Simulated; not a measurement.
# ScCuO2: structure and electronic properties, part 3 of 3

This session takes ScCuO2 and sets out to find the equilibrium cell and compute bands, density of states and charges.

DFT LDA, scalar-relativistic, plane waves, PAW.

## Step 5: Static run: bands, density of states and charges

input.yaml reads:

```yaml
crystal:
  lattice:
    - [1.5836673384, 0.9143307641, 5.5855180728]
    - [-1.5836673384, 0.9143307641, 5.5855180728]
    - [0.0, -1.8286615282, 5.5855180728]
  atoms:
    - { symbol: Sc, position: [0.5, 0.5, 0.5] }
    - { symbol: Cu, position: [0.0, 0.0, 0.0] }
    - { symbol: O, position: [0.1067194999, 0.1067194999, 0.1067194999] }
    - { symbol: O, position: [0.8932805001, 0.8932805001, 0.8932805001] }
basis:
  ecutwfc: 420
kpoints:
  mp_grid: { grid: [12, 12, 12] }
  band_path:
    path:
      - [[0.0, 0.0, 0.0], [0.5, 0.5, 0.5], [0.81546893, 0.18453107, 0.5]]
      - [[0.5, -0.18453107, 0.18453107], [0.5, 0.0, 0.0], [0.0, 0.0, 0.0], [0.34226553, -0.34226553, 0.0]]
      - [[0.65773447, 0.0, 0.34226553], [0.5, 0.0, 0.5], [0.0, 0.0, 0.0]]
    npoints: 14
hamiltonian:
  xc: lda
scf:
  occupations: { method: gaussian, width: 0.02 }
  n_extra_bands: 10
output:
  forces: true
  stress: true
  eigenvalues: true
  populations: true
  dos: { projected: true, de: 0.02, nscf_kmesh: { grid: [18, 18, 18] } }
  bader: true
  write_density: true
  write_potential: true
  elf: true
  volumetric_format: npy
```

On the command line:

```sh
dft run input.yaml --threads 1 --pin off --max-ram 2560MiB --backend cpu --events-out ev --progress --plain --runs-dir out
```

Output:

```text
Warning: RAYON_NUM_THREADS=1 ignored (pool sized by the plan → 1); use --threads N
basis.fft_grid_basis auto: the FFT boxes are laid along the combinations [[1, -1, 0], [0, 1, 0], [0, -1, 1]] of the cell's own vectors, 3.167, 5.877 and 3.167 Å long. The dense box has 24×40×24 points. Along the cell's own vectors, as sized, it would have 40×40×40, 2.78 times as many. Of the 12 symmetry operations that the crystal satisfies within crystal.symmetry.tolerance (time reversal apart; of a slab, those that keep its plane) the dense box along the cell's own vectors carries 12, and the one as laid loses 8 of those. basis.fft_grid_basis: typed keeps the cell's own vectors: state it where this run's energies or levels are differenced outside the engine with another run's, or held beside a run that keeps those vectors. Those combinations have planes normal to reciprocal vector 3, as the cell's own vectors have. Each planar average written beside output.write_density, output.write_potential has a row for each plane of the box: 24. The volumetric files lie along those combinations, not along the cell's own vectors: a cube or XSF file states them, and fields.json those of NumPy files.
scf.n_extra_bands = 10 over 21 filled bands (N_el = 42.0): the run solves 31 bands
Engine: dft, aarch64-unknown-linux-gnu
Pseudopotentials: kind: paw
Pseudopotential: Sc, paw, valence charge 11, recommended cutoff 420 eV (normal), Sc.paw
Pseudopotential: Cu, paw, valence charge 19, recommended cutoff 420 eV (normal), Cu.paw
Pseudopotential: O, paw, valence charge 6, recommended cutoff 420 eV (normal), O.paw
Functional definition: SPW92
  exchange = slater_x
  correlation = pw_c
Crystal: 4 atoms, lattice volume = 48.527 Å³
Basis set: ecut = 420 eV, 961 PW (Γ), FFT grids on a1−a2, a2, −a2+a3
Bands: 31, of which v1, the nominal top of the filled ones, is band 21 counted from 1 (20 counted from 0)
Symmetry: 12 space group operations
Space group: R-3m (ITA 166), of the structure as read, at distance tolerance 3.6e-5 Å
k-points: 189 of 1728
Non-local potential: Sc, projectors of the file, l = 0: 3, l = 1: 2, l = 2: 3, l = 3: 1
Non-local potential: Cu, projectors of the file, l = 0: 3, l = 1: 2, l = 2: 3, l = 3: 1
Non-local potential: O, projectors of the file, l = 0: 2, l = 1: 2, l = 2: 1
PAW form: soft (Blöchl's): semilocal exchange-correlation on the pseudo side does not see the compensation charge
PAW frozen core: Sc, regenerated for the run's functional, and the local potential with it (the file was generated under x = pbe(κ = 0.804, μ = 0.2195149727645171), c = pbe(β = 0.06672455060314922))
PAW frozen core: Cu, regenerated for the run's functional, and the local potential with it (the file was generated under x = pbe(κ = 0.804, μ = 0.2195149727645171), c = pbe(β = 0.06672455060314922))
PAW frozen core: O, regenerated for the run's functional, and the local potential with it (the file was generated under x = pbe(κ = 0.804, μ = 0.2195149727645171), c = pbe(β = 0.06672455060314922))
PAW one-centre angular grid: Sc, 590 points (default); XC on 64 Gauss nodes
PAW one-centre angular grid: Cu, 590 points (default); XC on 64 Gauss nodes
PAW one-centre angular grid: O, 110 points (default); XC on 64 Gauss nodes
Initial density: superposition of atomic densities (neutral atoms: chi_scale 0, normalization atom), corrected by the library's trained network
Initial wavefunctions: pseudopotential atomic-orbital guess
Functional: x = slater, c = lda
SCF iter   1: F=—  HF=-9760.019119 eV  |F-HF|=—  |Δ(HF+E_count)|=         —  Δρ=2.04e-2  dr2=1.51e-1  ethr=1.77e-3  ⟨swp⟩=5.3  Hψ=21125  notcnv=0  defer=50
preconditioner: auto → none  [insulator: Δε(μ)=2.036 eV  Ē_g=16.189 eV  σ=0.020 eV  W_gap=1.00  n_scr=16 (ndim 8)  ℏωp=30.2 eV  f_vac=0.012  D(μ)=0.00/eV (n_scr^D=0)  ε∞_Penn≈4.5]
SCF iter   2: F=—  HF=-9760.020816 eV  |F-HF|=—  |Δ(HF+E_count)|=   1.70e-3  Δρ=2.13e-2  dr2=1.62e-1  ethr=3.60e-4  ⟨swp⟩=2.0  Hψ=11152  notcnv=0  defer=535
SCF iter   3: F=—  HF=-9759.984061 eV  |F-HF|=—  |Δ(HF+E_count)|=   3.68e-2  Δρ=5.64e-3  dr2=8.53e-3  ethr=3.60e-4  ⟨swp⟩=2.2  Hψ=8748  notcnv=0  defer=535
SCF iter   4: F=—  HF=-9759.982664 eV  |F-HF|=—  |Δ(HF+E_count)|=   1.40e-3  Δρ=2.12e-3  dr2=8.64e-4  ethr=2.03e-5  ⟨swp⟩=2.0  Hψ=9247  notcnv=0  defer=545
SCF iter   5: F=—  HF=-9759.982409 eV  |F-HF|=—  |Δ(HF+E_count)|=   2.55e-4  Δρ=3.88e-4  dr2=4.62e-5  ethr=2.06e-6  ⟨swp⟩=2.0  Hψ=9796  notcnv=0  defer=545
SCF iter   6: F=—  HF=-9759.982393 eV  |F-HF|=—  |Δ(HF+E_count)|=   1.55e-5  Δρ=4.10e-5  dr2=7.91e-7  ethr=1.10e-7  ⟨swp⟩=2.0  Hψ=6206  notcnv=0  defer=545
SCF iter   7: F=-9759.982393 eV  HF=-9759.982393 eV  |F-HF|=5.62e-8  |Δ(HF+E_count)|=   1.70e-7  Δρ=1.26e-5  dr2=6.03e-8  ethr=2.38e-10  ⟨swp⟩=11.2  Hψ=36098  notcnv=0
SCF 1 converged in 7 iterations: F = -9759.982393 eV  dr2 = 6.03e-8
NSCF: frozen V_eff on 101 k-points
NSCF: frozen V_eff on 580 k-points
SCF converged after 7 iterations
Free energy (F): -9759.982393 eV
Harris-Foulkes:  -9759.982393 eV  (|F-HF|=5.62e-8)
Internal energy: -9759.982393 eV  (E = F + TS)
E sigma→0 (E₀):  -9759.982393 eV
Fermi energy:    10.850214 eV
--- Per-component energies (eV) ---
  E_band       = -611.934130
  E_kinetic    = 914.723620
  E_local      = -6495.947707  (includes V_loc(G=0)·N_el)
  E_nonlocal   = 580.371520
  E_hartree    = 2733.128313
  E_xc         = -338.511951
  E_vxc        = -432.285039  (∫ρ·V_xc dr)
  E_paw        = -2798.984862  (= ΣΔE_a)
  E_vpaw       = -645.040839  (= ΣTr[D̂ρ^β])
  E_aug_tail   = 0.005259  (compensation charges beyond the density's cutoff)
  E_ewald      = -4355.715011
  E_core_change = 0.948426  (= ΣΔE_core)
  E_smearing   = -0.000000  (= −TS)
  E_closure    = -0.000000  (closes the sum)
  Σ components = -9759.982393   (vs F -9759.982393, Δ=0.00e0)
--- Forces (eV/Å), atoms counted from 1 ---
  atom   1  Sc     0.00000000     0.00000000    -0.00000000
  atom   2  Cu     0.00000000     0.00000000    -0.00000000
  atom   3  O     -0.00000000     0.00000000    -0.00097701
  atom   4  O      0.00000000    -0.00000000     0.00097701
  max |Σ_I F_I| component: 4.63e-18 eV/Å
--- Stress (GPa, compression-positive) ---
        0.003489       0.000000       0.000000
        0.000000       0.003489       0.000000
        0.000000       0.000000       0.005229
  P = ⅓ Tr σ = 0.0041 GPa (0.041 kbar)
--- Band table (eV; the first three rows and the last of 189) ---
  k-point 0: bands = ["-100.7167", "-58.7748", "-58.4383", "-58.4383", "-38.2184", "-17.3553", "-16.9306", "-16.9306", "-8.8385", "-7.3484", "2.7996", "5.0999", "5.0999", "6.4914", "6.6888", "7.6058", "7.6058", "8.3714", "8.3714", "8.7866", "8.7866", "12.5232", "13.2654", "13.2654", "14.2573", "16.6626", "16.6626", "16.8561", "19.4542", "23.2611", "25.7992"]
  k-point 1: bands = ["-100.7167", "-58.7748", "-58.4387", "-58.4384", "-38.2129", "-17.3412", "-16.9882", "-16.9396", "-8.7561", "-7.3881", "2.8875", "4.9661", "5.1450", "6.5897", "6.6439", "7.5000", "7.5383", "8.3610", "8.4062", "8.8051", "8.8180", "12.6224", "13.2415", "13.3742", "14.2525", "16.2021", "16.6388", "17.4857", "19.5599", "23.3945", "24.5524"]
  k-point 2: bands = ["-100.7166", "-58.7747", "-58.4396", "-58.4387", "-38.1979", "-17.3038", "-17.1394", "-16.9641", "-8.5362", "-7.4943", "3.1315", "4.7363", "5.2690", "6.2449", "6.8006", "7.2401", "7.5667", "8.3467", "8.4933", "8.8757", "8.8997", "12.8547", "13.1934", "13.6519", "14.2233", "15.8734", "16.5838", "18.2781", "19.8420", "22.1127", "23.9584"]
  k-point 188: bands = ["-100.7167", "-58.7748", "-58.4383", "-58.4383", "-38.2183", "-17.3596", "-16.9307", "-16.9307", "-8.6128", "-7.6465", "4.1776", "4.6421", "5.3750", "5.3750", "6.7317", "6.7317", "6.7673", "8.3771", "8.3771", "9.5534", "9.5534", "13.2269", "13.2269", "13.7425", "14.0556", "16.0322", "16.4437", "16.4437", "19.2460", "24.6261", "25.8751"]
--- Löwdin populations: 4 sites ---
  site symbol       q [e]
     0     Sc      9.9411
     1     Cu     18.4012
     2      O      6.7577
     3      O      6.7577
  spilling = 0.003389 (of n_electrons = 42.000000)
--- Bader charges: 4 sites ---
  site symbol  charge [e]  shift [e]
     0     Sc      1.9792     0.0012
     1     Cu      0.5399     0.0065
     2      O     -1.2595     0.0039
     3      O     -1.2596     0.0039
  estimated error of the sums over rays = 5.4e-4 e
```

Wall time 78 s (1 thread of Arm Neoverse V1, shared host); peak memory 0.71 GiB.

Site by site:

| atom | Löwdin electrons | Bader charge (e) | Bader volume (Å³) |
| --- | --- | --- | --- |
| Sc1 | 9.94 | +1.98 | 8.4 |
| Cu2 | 18.40 | +0.54 | 15.7 |
| O3 | 6.76 | -1.26 | 12.2 |
| O4 | 6.76 | -1.26 | 12.2 |

From bands.tsv, the levels nearest the gap at the path's corners, in eV from the valence-band top:

```tsv
point	band 18	band 19	band 20	band 21	band 22	band 23	band 24	band 25
Γ	-1.39	-1.39	-0.97	-0.97	2.76	3.50	3.50	4.50
T	-1.38	-1.38	-0.21	-0.21	3.47	3.47	3.98	4.29
H2	-1.25	-0.84	-0.59	-0.07	3.26	4.13	4.34	4.90
H0	-1.25	-0.84	-0.59	-0.07	3.26	4.13	4.34	4.90
L	-0.91	-0.59	-0.49	0.00	2.18	3.81	4.73	5.03
Γ	-1.39	-1.39	-0.97	-0.97	2.76	3.50	3.50	4.50
S0	-1.27	-0.85	-0.57	-0.06	3.22	4.18	4.31	5.00
S2	-1.27	-0.85	-0.57	-0.06	3.22	4.18	4.31	5.00
F	-1.04	-0.91	-0.78	-0.15	3.17	3.51	4.27	4.74
Γ	-1.39	-1.39	-0.97	-0.97	2.76	3.50	3.50	4.50
```

Highest filled and lowest empty level along the path:

```
distance (1/Å)  highest filled (eV)  lowest empty (eV)
          0.00                -0.97               2.76
          0.16                -0.78               3.01
          0.32                -0.45               3.48
          0.48                -0.24               3.47
          0.74                -0.24               3.38
          1.10                -0.44               2.92
          1.46                -0.35               2.92
          1.81                -0.07               3.26
          1.97                -0.05               3.05
          2.18                -0.02               2.64
          2.39                 0.00               2.28
          2.63                -0.07               2.25
          2.96                -0.64               3.00
          3.29                -0.85               3.13
          3.62                -0.97               2.78
          4.00                -0.92               2.96
          4.39                -0.68               3.54
          4.77                -0.26               3.10
          5.06                -0.06               3.22
          5.24                -0.09               3.42
          5.42                -0.12               3.34
          5.60                -0.14               3.20
          5.86                -0.27               3.07
          6.21                -0.78               3.04
          6.55                -0.85               3.06
          6.90                -0.97               2.76
```

Counts of states by energy window (eV from the valence-band top), total and by projection:

```
from  to  total  Sc 3d  Cu 3d  O 2p
  -6  -5   2.51   0.27   0.28  1.77
  -5  -4   3.88   0.48   0.43  2.80
  -4  -3   4.19   0.23   0.62  3.14
  -3  -2   0.97   0.04   0.25  0.58
  -2  -1   3.93   0.04   3.60  0.14
  -1   0   5.64   0.18   4.28  0.95
   0   1   0.03   0.00   0.02  0.00
   1   2   0.00   0.00   0.00  0.00
   2   3   0.90   0.47   0.05  0.07
   3   4   3.22   2.01   0.15  0.32
   4   5   3.74   2.83   0.07  0.34
   5   6   0.31   0.12   0.00  0.01
   6   7   3.94   2.49   0.02  0.59
   7   8   1.07   0.26   0.02  0.14
```

Below -6 eV lie 21 or so more states.

Axes a, b and c in the maps are those of this run's conventional cell (a, b, c = 3.167, 3.167, 16.757 Å).

Density in a lattice plane of the grid's cell (edges 3.17 and 16.76 Å, at 0.000 of the third edge), which holds Sc and Cu and O.

Values in e/Å³, 12 rows by 6 columns:
```
 4.45  1.53  0.21  0.07  0.21  1.53
 0.32  0.23  0.29  0.56  0.28  0.23
 0.04  0.07  0.20  0.34  0.20  0.07
 0.06  0.10  0.28  0.50  0.27  0.10
 0.06  0.09  0.20  0.31  0.20  0.08
 7.32  4.11  0.31  0.17  0.31  4.11
 0.06  0.08  0.20  0.31  0.20  0.09
 0.06  0.10  0.27  0.50  0.28  0.10
 0.04  0.07  0.20  0.34  0.20  0.07
 0.32  0.23  0.28  0.56  0.29  0.23
 4.45  1.53  0.21  0.07  0.21  1.53
70.00  8.45  0.30  0.07  0.30  8.45
```
Columns run along the first of these edges and rows up along the second, over one cell in 6 and 12 even steps from the bottom left corner. Atoms in the plane (fractional): Sc at (1.00, 0.50), Cu at (0.00, 0.00), O at (1.00, 0.11), O at (0.00, 0.89).

ELF in the same plane.

Ten even steps from ' ' (0.00) to '@' (0.93):
```
::....  ....
--%%==  ==%%
%%**  ..  **
    ..::..  
    ==**==  
  ..........
......::....
    ::--::  
++..--##--::
  ##..  ..##
++::--##--..
    ::--::  
......::....
  ..........
    ==**==  
    ..::..  
%%**  ..  **
--%%==  ==%%
::....  ....
@@--::..::--
```
Columns run along the first of these edges and rows up along the second, over one cell in 6 and 20 even steps from the bottom left corner. Atoms in the plane (fractional): Sc at (1.00, 0.50), Cu at (0.00, 0.00), O at (1.00, 0.11), O at (0.00, 0.89).

Both are smooth fields of the valence electrons: close to the nuclei they are not physical.

Maxima of ELF outside the ion cores: 0.85 in the shell around O, 0.6 Å from O; 0.84 on the O–Sc line, 0.7 Å from O; 0.83 beside O, off the lines to its neighbours, 0.6 Å from O.

## Step 6: Outcome

This closing draws on all 3 parts. Changes of volume or cell count from the first structure of part 1.

```
                                                               quantity                                                                        value
                                            relaxed cell (conventional)  a = 3.167 Å, b = 3.167 Å, c = 16.757 Å, α = 90.00°, β = 90.00°, γ = 120.00°
                                                   space group (0.01 Å)                                                               R-3m (No. 166)
                                                                 volume                                                                12.13 Å³/atom
formation energy (elements from runs with the same settings, not shown)                                                                -2.64 eV/atom
                                                                    gap                                                  2.18 eV, direct on the path
                                                          Bader charges                                                Sc +1.98, Cu +0.54, O -1.26 e
```

Relaxation lowered the volume by 4.9 %. LDA usually gives cells that are too small. Of the projected weight, the top eV of the valence band is Cu 3d (76 %), and the lowest eV of the conduction band Sc 3d (61 %) and Cu 4s (15 %). 
